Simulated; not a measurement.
# CBP (C₃₆H₂₄N₂): single points with varied inputs, part 2 of 2

Gaussian basis; the settings change from run to run.

## (5) RPBE/6-31G*

Options: unrestricted orbitals, atoms shaken by 0.15 Å, density fitting with def2-universal-jkfit, D4 dispersion.

The input, in.yaml:

```yaml
crystal:
  periodic: [false, false, false]
  atoms:
    - {symbol: C, position_ang: [-7.871929, 2.382092, 1.363104]}
    - {symbol: C, position_ang: [-6.603302, 2.712756, 1.605915]}
    - {symbol: C, position_ang: [-5.598757, 1.936201, 0.943407]}
    - {symbol: C, position_ang: [-5.877004, 0.866409, 0.332064]}
    - {symbol: C, position_ang: [-7.263517, 0.728166, -0.308216]}
    - {symbol: C, position_ang: [-7.988512, 1.375886, 0.349589]}
    - {symbol: C, position_ang: [-7.433375, -0.792475, -1.153151]}
    - {symbol: C, position_ang: [-8.170251, -1.451608, -1.305530]}
    - {symbol: C, position_ang: [-7.989511, -2.487514, -2.190631]}
    - {symbol: C, position_ang: [-6.112215, -2.932990, -2.439893]}
    - {symbol: C, position_ang: [-5.353558, -1.971160, -1.568730]}
    - {symbol: C, position_ang: [-5.883419, -0.965502, -0.976815]}
    - {symbol: N, position_ang: [-5.029595, -0.041955, -0.283229]}
    - {symbol: C, position_ang: [-3.762581, -0.052706, -0.196817]}
    - {symbol: C, position_ang: [-2.831036, -0.231514, 1.043843]}
    - {symbol: C, position_ang: [-1.652255, 0.102301, 0.963750]}
    - {symbol: C, position_ang: [-0.725864, 0.016895, 0.160997]}
    - {symbol: C, position_ang: [0.546970, 0.129892, 0.078941]}
    - {symbol: C, position_ang: [1.312959, -0.454970, -0.656597]}
    - {symbol: C, position_ang: [2.736637, -0.550697, -0.554166]}
    - {symbol: C, position_ang: [3.440669, 0.155291, 0.205524]}
    - {symbol: N, position_ang: [4.850691, 0.078611, 0.531075]}
    - {symbol: C, position_ang: [5.710359, -0.283016, 1.317865]}
    - {symbol: C, position_ang: [5.252409, -0.833176, 2.628675]}
    - {symbol: C, position_ang: [6.172952, -1.183265, 3.735416]}
    - {symbol: C, position_ang: [7.836330, -0.992556, 3.426298]}
    - {symbol: C, position_ang: [8.226943, -0.449847, 2.010810]}
    - {symbol: C, position_ang: [6.941048, -0.292201, 1.231156]}
    - {symbol: C, position_ang: [7.210155, 0.331381, -0.418814]}
    - {symbol: C, position_ang: [8.041139, 0.729472, -0.997351]}
    - {symbol: C, position_ang: [7.761910, 1.084906, -2.437128]}
    - {symbol: C, position_ang: [6.937962, 0.914591, -2.736191]}
    - {symbol: C, position_ang: [5.622404, 0.637536, -2.302566]}
    - {symbol: C, position_ang: [5.991176, 0.354137, -0.678957]}
    - {symbol: C, position_ang: [2.765185, 0.708433, 1.434538]}
    - {symbol: C, position_ang: [1.345788, 0.622009, 1.078880]}
    - {symbol: C, position_ang: [-1.306849, -0.028848, -1.631295]}
    - {symbol: C, position_ang: [-3.182925, -0.132086, -1.687544]}
    - {symbol: H, position_ang: [-8.825907, 3.059467, 1.901754]}
    - {symbol: H, position_ang: [-6.394830, 3.603104, 2.035018]}
    - {symbol: H, position_ang: [-4.401176, 2.467287, 1.438553]}
    - {symbol: H, position_ang: [-9.108130, 1.325623, 0.184544]}
    - {symbol: H, position_ang: [-9.165014, -0.719959, -1.270531]}
    - {symbol: H, position_ang: [-8.282812, -3.218666, -2.588413]}
    - {symbol: H, position_ang: [-5.747125, -3.836040, -2.857283]}
    - {symbol: H, position_ang: [-4.341559, -2.516751, -1.884428]}
    - {symbol: H, position_ang: [-3.553517, 0.088353, 2.007948]}
    - {symbol: H, position_ang: [-0.829412, 0.099377, 2.430583]}
    - {symbol: H, position_ang: [0.969541, -1.479737, -1.554989]}
    - {symbol: H, position_ang: [3.621723, -1.340878, -1.449047]}
    - {symbol: H, position_ang: [4.555980, -0.903767, 2.811255]}
    - {symbol: H, position_ang: [6.152059, -1.395023, 4.500211]}
    - {symbol: H, position_ang: [8.387834, -0.969913, 3.994088]}
    - {symbol: H, position_ang: [9.175502, -0.376317, 2.014153]}
    - {symbol: H, position_ang: [9.306031, 0.272033, -0.525289]}
    - {symbol: H, position_ang: [8.866643, 0.920502, -3.157208]}
    - {symbol: H, position_ang: [6.686393, 1.212620, -4.063941]}
    - {symbol: H, position_ang: [4.340659, 1.164061, -2.240939]}
    - {symbol: H, position_ang: [3.267443, 1.364650, 2.100712]}
    - {symbol: H, position_ang: [1.040479, 1.328876, 2.017217]}
    - {symbol: H, position_ang: [-0.873340, -0.044526, -2.166751]}
    - {symbol: H, position_ang: [-3.549880, 0.095032, -2.334008]}
basis:
  gaussian: {orbitals: "6-31G*", fitting: {mean_field: def2-universal-jkfit}}
magnetization: {spin_polarized: true, initial_magnetization: 0}
hamiltonian: {xc: {name: RPBE}, dispersion: d4}
scf: {omitted_lower_state_checks: [starts]}
output: {forces: true}
```

Command:

```bash
dft run in.yaml --threads 2 --pin off --events-out ev --progress --plain --max-ram 20480MiB --backend cuda --devices 0, --max-vram 18GiB
```

Log (excerpt; [...] marks lines left out):

```text
Functional definition: RPBE
  name "RPBE"
  cite "Hammer, Hansen & Nørskov, Phys. Rev. B 59, 7413 (1999) doi:10.1103/PhysRevB.59.7413"
  cite "Perdew, Burke & Ernzerhof, Phys. Rev. Lett. 77, 3865 (1996) doi:10.1103/PhysRevLett.77.3865"
[...]
3286 factors; integrals over basis functions are off by at most 8.2e-2 eV
[...]
mean field -40611.84713934 eV, -1492.4578546719 hartree, gradient 1.6e-5 eV, S^2 0.000000; 0 other end points of the search recorded, 0 dependent functions left out
[...]
reference -40611.84722070 eV, -1492.4578576619 hartree; 127, 127 occupied and 491, 491 virtual orbitals, 3286 factors
Total energy: -40621.22063249 eV, -1492.8023241918 hartree
Atom 0 at    -7.871929     2.382092     1.363104 Å, force    -3.112611     1.485174     0.969378 eV/Å
Atom 1 at    -6.603302     2.712756     1.605915 Å, force     0.766550    -1.580743    -1.788898 eV/Å
[...]
Atom 53 at     9.175502    -0.376317     2.014153 Å, force     7.210091     1.196559    -1.802322 eV/Å
Atom 54 at     9.306031     0.272033    -0.525289 Å, force    -2.519494     1.802970    -1.508373 eV/Å
Atom 55 at     8.866643     0.920502    -3.157208 Å, force    -2.317925     1.299146     2.074600 eV/Å
Atom 56 at     6.686393     1.212620    -4.063941 Å, force     0.423116    -0.752820     1.915415 eV/Å
Atom 57 at     4.340659     1.164061    -2.240939 Å, force     4.086659    -1.560554    -1.224716 eV/Å
Atom 58 at     3.267443     1.364650     2.100712 Å, force     0.065192     0.501132     1.030319 eV/Å
Atom 59 at     1.040479     1.328876     2.017217 Å, force    -1.442821    -1.477614    -2.089685 eV/Å
Atom 60 at    -0.873340    -0.044526    -2.166751 Å, force    33.346227    -1.000893   -41.231313 eV/Å
Atom 61 at    -3.549880     0.095032    -2.334008 Å, force   -14.383128     8.320947   -24.898770 eV/Å
Dipole moment:    -0.796392     0.077156     0.039117 e Å
Checks for a lower state left out: starts
```

It took 9.5 s on 1 × H100 (card shared with other runs) with 2 threads of AMD EPYC 7R13, shared host; peak host memory 1.3 GiB.

Largest force 106.705 eV/Å, dipole 3.85 D, ⟨S²⟩ 0.000.

## (6) The runs in one table

| level | charge | multiplicity | geometry | functions | energy (eV) | time |
| --- | --- | --- | --- | --- | --- | --- |
| BHLYP/6-31G | -1 | 2 | shaken | 390 | -40650.624 | 20 s |
| LC-wPBE/cc-pVDZ | 0 | 1 | relaxed | 652 | -40676.215 | 5.5 s |
| LC-wPBE/STO-3G | 0 | 1 | relaxed | 214 | -40178.318 | 8 s |
| RPBE/6-31G* | 0 | 1 | shaken | 618 | -40621.221 | 9.5 s |

## (7) Results

The summary covers parts 1 to 2.

| quantity | value |
| --- | --- |
| runs | 4 |
| quickest | LC-wPBE/cc-pVDZ, 5.5 s |
| slowest | BHLYP/6-31G, 20 s |
| spread of total energies, same state and geometry | 497.9 eV |

BHLYP/6-31G took 4 times as long as LC-wPBE/cc-pVDZ. The jobs differ in tasks and options as well as level. The totals spread over 498 eV; they can't be compared across methods or bases. At the PBE-D4/def2-SVP geometry and in the same state, runs without warnings or point charges leave forces up to 1.83 eV/Å (LC-wPBE/STO-3G), against 106.7 eV/Å where the atoms were moved.
